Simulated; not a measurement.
**TiCl₂O₂ (triplet): geometry optimisation**

Where does this start of TiCl₂O₂ (triplet) end when it is relaxed?

Computed with an electronic-structure code, Gaussian basis. Level: UKS PBE0/def2-TZVP.

**1. The starting structure**

5 atoms, charge 0, spin multiplicity 3.

Atoms are counted from 1 here; the program's logs count them from 0.

Bond lengths: Ti1–O2 1.654 Å, Ti1–O3 1.654 Å, Ti1–Cl4 2.184 Å, Ti1–Cl5 2.184 Å. Angles: O2–Ti1–O3 117.5°, O2–Ti1–Cl4 108.2°, O2–Ti1–Cl5 108.2°, O3–Ti1–Cl4 108.2°, O3–Ti1–Cl5 108.2°, Cl4–Ti1–Cl5 106.1°.

The start was built by rule and, where that kept it together, relaxed with GFN2-xTB. Sticks and bond lists go by distance. 

**2. The run**

The input, in.yaml:

```yaml
crystal:
  periodic: [false, false, false]
  atoms:
    - {symbol: Ti, position_ang: [-0.000758, 0.000499, 0.435046]}
    - {symbol: O, position_ang: [0.997768, 1.001095, 1.293328]}
    - {symbol: O, position_ang: [-1.002271, -0.998127, 1.292139]}
    - {symbol: Cl, position_ang: [-1.232577, 1.233605, -0.880647]}
    - {symbol: Cl, position_ang: [1.235632, -1.235618, -0.873514]}
basis:
  gaussian: {orbitals: def2-TZVP}
magnetization: {spin_polarized: true, initial_magnetization: 2}
hamiltonian: {xc: pbe0}
relax: {f_tol: 0.004, max_steps: 80}
```

The run is started by

```console
$ dft run in.yaml --threads 1 --pin off --events-out ev --progress --plain --max-ram 2176MiB
```

What it wrote:

```text
Functional definition: PBE0
  name "PBE0"
  cite "Adamo & Barone, J. Chem. Phys. 110, 6158 (1999) doi:10.1063/1.478522"
  cite "Perdew, Burke & Ernzerhof, Phys. Rev. Lett. 77, 3865 (1996) doi:10.1103/PhysRevLett.77.3865"
  parent pbe
  parameter a = 0.25
  parameter kappa = 0.804
  parameter beta = 0.06672455060314922
  exchange = (1 - a)*pbe_x(kappa = kappa, mu = beta*pi^2/3) + a*exact_x
  correlation = pbe_c(beta = beta)
1304 factors; their error is unknown
mean field evaluation 1: about -52215.5037 eV, gradient 7.1e1 eV
mean field evaluation 2: about -51917.1915 eV, gradient 2.3e2 eV
mean field evaluation 4: about -52224.3294 eV, gradient 5.1e1 eV
mean field evaluation 8: about -52239.2288 eV, gradient 1.8e0 eV
mean field evaluation 16: about -52239.6523 eV, gradient 4.0e-2 eV
mean field evaluation 32: about -52239.6523 eV, gradient 1.1e-4 eV
mean field evaluation 64: about -52239.9021 eV, gradient 1.5e-5 eV
mean field evaluation 96: about -52239.8077 eV, gradient 2.8e-2 eV
mean field -52239.90205325 eV, -1919.7809909795 hartree, gradient 8.9e-6 eV, S^2 2.044707; 9 other end points of the search recorded, 0 dependent functions left out
the calculation of the forces begins
reference -52239.90208754 eV, -1919.7809922396 hartree; 37, 35 occupied and 144, 146 virtual orbitals, 1304 factors
WARN: the results are in doubt because the forces break the atoms' symmetry
relax step   1: F+E_penalty+E_count = -52239.90205325 eV  Δ(F+E_penalty+E_count) = +0.000e0 eV  max|allowed force component| = 4.652e0 eV/Å  Δτ_max = 0.0000 Å  (568 SCF iters, accepted)
these checks for a lower state are left out or cut short: starts, cluster_reference, orbital_swaps, neighbouring_geometries, increment
1304 factors; their error is unknown
mean field evaluation 128: about -52240.2019 eV, gradient 1.1e-1 eV
mean field -52240.40700604 eV, -1919.7995476524 hartree, gradient 5.0e-6 eV, S^2 2.040227; 0 other end points of the search recorded, 0 dependent functions left out
the calculation of the forces begins
reference -52240.40704116 eV, -1919.7995489428 hartree; 37, 35 occupied and 144, 146 virtual orbitals, 1304 factors
relax step   2: F+E_penalty+E_count = -52240.40700604 eV  Δ(F+E_penalty+E_count) = -5.050e-1 eV  max|allowed force component| = 3.378e0 eV/Å  Δτ_max = 0.1026 Å  (83 SCF iters, accepted)
these checks for a lower state are left out or cut short: starts, cluster_reference, orbital_swaps, neighbouring_geometries, increment
1304 factors; their error is unknown
mean field -52240.63091572 eV, -1919.8077761813 hartree, gradient 8.6e-6 eV, S^2 2.040374; 0 other end points of the search recorded, 0 dependent functions left out
the calculation of the forces begins
reference -52240.63095168 eV, -1919.8077775026 hartree; 37, 35 occupied and 144, 146 virtual orbitals, 1304 factors
relax step   3: F+E_penalty+E_count = -52240.63091572 eV  Δ(F+E_penalty+E_count) = -2.239e-1 eV  max|allowed force component| = 5.651e-1 eV/Å  Δτ_max = 0.1999 Å  (84 SCF iters, accepted)
these checks for a lower state are left out or cut short: starts, cluster_reference, orbital_swaps, neighbouring_geometries, increment
1304 factors; their error is unknown
mean field evaluation 160: about -52240.6659 eV, gradient 1.7e-4 eV
mean field -52240.66594758 eV, -1919.8090635784 hartree, gradient 1.0e-5 eV, S^2 2.035950; 0 other end points of the search recorded, 0 dependent functions left out
the calculation of the forces begins
reference -52240.66598328 eV, -1919.8090648905 hartree; 37, 35 occupied and 144, 146 virtual orbitals, 1304 factors
relax step   4: F+E_penalty+E_count = -52240.66594758 eV  Δ(F+E_penalty+E_count) = -3.503e-2 eV  max|allowed force component| = 2.515e-1 eV/Å  Δτ_max = 0.1343 Å  (77 SCF iters, accepted)
these checks for a lower state are left out or cut short: starts, cluster_reference, orbital_swaps, neighbouring_geometries, increment
1304 factors; their error is unknown
mean field -52240.67165930 eV, -1919.8092734803 hartree, gradient 9.0e-6 eV, S^2 2.037473; 0 other end points of the search recorded, 0 dependent functions left out
the calculation of the forces begins
reference -52240.67169508 eV, -1919.8092747952 hartree; 37, 35 occupied and 144, 146 virtual orbitals, 1304 factors
relax step   5: F+E_penalty+E_count = -52240.67165930 eV  Δ(F+E_penalty+E_count) = -5.712e-3 eV  max|allowed force component| = 2.988e-2 eV/Å  Δτ_max = 0.0463 Å  (74 SCF iters, accepted)
these checks for a lower state are left out or cut short: starts, cluster_reference, orbital_swaps, neighbouring_geometries, increment
1304 factors; their error is unknown
mean field evaluation 192: about -52240.6728 eV, gradient 2.3e-5 eV
mean field -52240.67282269 eV, -1919.8093162341 hartree, gradient 4.8e-6 eV, S^2 2.037851; 0 other end points of the search recorded, 0 dependent functions left out
the calculation of the forces begins
reference -52240.67285847 eV, -1919.8093175488 hartree; 37, 35 occupied and 144, 146 virtual orbitals, 1304 factors
relax step   6: F+E_penalty+E_count = -52240.67282269 eV  Δ(F+E_penalty+E_count) = -1.163e-3 eV  max|allowed force component| = 4.454e-2 eV/Å  Δτ_max = 0.0149 Å  (74 SCF iters, accepted)
these checks for a lower state are left out or cut short: starts, cluster_reference, orbital_swaps, neighbouring_geometries, increment
1304 factors; their error is unknown
mean field -52240.67303640 eV, -1919.8093240877 hartree, gradient 9.3e-6 eV, S^2 2.038302; 0 other end points of the search recorded, 0 dependent functions left out
the calculation of the forces begins
reference -52240.67307215 eV, -1919.8093254017 hartree; 37, 35 occupied and 144, 146 virtual orbitals, 1304 factors
relax step   7: F+E_penalty+E_count = -52240.67303640 eV  Δ(F+E_penalty+E_count) = -2.137e-4 eV  max|allowed force component| = 2.797e-2 eV/Å  Δτ_max = 0.0054 Å  (72 SCF iters, accepted)
these checks for a lower state are left out or cut short: starts, cluster_reference, orbital_swaps, neighbouring_geometries, increment
1304 factors; their error is unknown
mean field evaluation 224: about -52240.6732 eV, gradient 1.2e-5 eV
mean field -52240.67320699 eV, -1919.8093303567 hartree, gradient 1.2e-5 eV, S^2 2.039136; 0 other end points of the search recorded, 0 dependent functions left out
the calculation of the forces begins
reference -52240.67324271 eV, -1919.8093316695 hartree; 37, 35 occupied and 144, 146 virtual orbitals, 1304 factors
relax step   8: F+E_penalty+E_count = -52240.67320699 eV  Δ(F+E_penalty+E_count) = -1.706e-4 eV  max|allowed force component| = 8.571e-3 eV/Å  Δτ_max = 0.0087 Å  (77 SCF iters, accepted)
these checks for a lower state are left out or cut short: starts, cluster_reference, orbital_swaps, neighbouring_geometries, increment
1304 factors; their error is unknown
mean field -52240.67321951 eV, -1919.8093308169 hartree, gradient 1.2e-5 eV, S^2 2.039332; 0 other end points of the search recorded, 0 dependent functions left out
the calculation of the forces begins
reference -52240.67325523 eV, -1919.8093321295 hartree; 37, 35 occupied and 144, 146 virtual orbitals, 1304 factors
relax step   9: F+E_penalty+E_count = -52240.67321951 eV  Δ(F+E_penalty+E_count) = -1.252e-5 eV  max|allowed force component| = 9.758e-4 eV/Å  Δτ_max = 0.0024 Å  (65 SCF iters, accepted)
1304 factors; their error is unknown
mean field evaluation 256: about -52240.1644 eV, gradient 2.6e0 eV
mean field evaluation 288: about -52240.6330 eV, gradient 1.6e0 eV
mean field -52240.67321951 eV, -1919.8093308169 hartree, gradient 1.2e-5 eV, S^2 2.039332; 8 other end points of the search recorded, 0 dependent functions left out
the calculation of the forces begins
reference -52240.67325523 eV, -1919.8093321295 hartree; 37, 35 occupied and 144, 146 virtual orbitals, 1304 factors
Total energy: -52240.67325523 eV, -1919.8093321295 hartree
Atom 0 at    -0.020115    -0.019428     0.234998 Å, force    -0.000883    -0.000885    -0.000976 eV/Å
Atom 1 at     0.951522     0.955204     1.409917 Å, force     0.000512     0.000514     0.000704 eV/Å
Atom 2 at    -0.955827    -0.951298     1.431867 Å, force    -0.000144    -0.000142     0.000879 eV/Å
Atom 3 at    -1.309076     1.329214    -0.909030 Å, force     0.000185     0.000329    -0.000304 eV/Å
Atom 4 at     1.331290    -1.312237    -0.901400 Å, force     0.000330     0.000184    -0.000303 eV/Å
Dipole moment:     0.025106     0.024742    -0.122293 e Å
```

Wall time 11 min (1 thread of Arm Neoverse V2, shared host); peak memory 0.95 GiB.

Along the way:

| step | energy from step 1 (eV) | largest force component (eV/Å) |
| --- | --- | --- |
| 1 | 0.0000 | 4.6520 |
| 2 | -0.5050 | 3.3779 |
| 3 | -0.7289 | 0.5651 |
| 4 | -0.7639 | 0.2515 |
| 5 | -0.7696 | 0.0299 |
| 6 | -0.7708 | 0.0445 |
| 7 | -0.7710 | 0.0280 |
| 8 | -0.7712 | 0.0086 |
| 9 | -0.7712 | 0.0010 |

Distances of close pairs at the start and the end, largest changes first:

| bond | before (Å) | after (Å) | change (Å) |
| --- | --- | --- | --- |
| Ti1–O2 | 1.654 | 1.810 | +0.156 |
| Ti1–O3 | 1.654 | 1.782 | +0.129 |
| Ti1–Cl5 | 2.184 | 2.188 | +0.005 |
| Ti1–Cl4 | 2.184 | 2.188 | +0.005 |

Mulliken charges at the end point, from the report:

| atom | value (e) |
| --- | --- |
| Ti1 | 1.24 |
| O2 | -0.28 |
| O3 | -0.33 |
| Cl4 | -0.31 |
| Cl5 | -0.31 |

At the end: Bond lengths: Ti1–O2 1.810 Å, Ti1–O3 1.782 Å, Ti1–Cl4 2.188 Å, Ti1–Cl5 2.188 Å. Angles: O2–Ti1–O3 97.3°, O2–Ti1–Cl4 108.9°, O2–Ti1–Cl5 108.9°, O3–Ti1–Cl4 111.3°, O3–Ti1–Cl5 111.3°, Cl4–Ti1–Cl5 117.2°.

**3. Summary of results**

```
                  quantity           value
                     steps               9
             energy gained        0.771 eV
shift from the start (rms)         0.151 Å
              total energy  -52240.6733 eV
             dipole moment          0.61 D
                      ⟨S²⟩           2.039
```

The bonds of the start are those of the end. Ti1–O2 went from 1.654 to 1.810 Å. No vibrations were run, so this is a stationary point, not a proven minimum, and this spin need not be the ground state's.
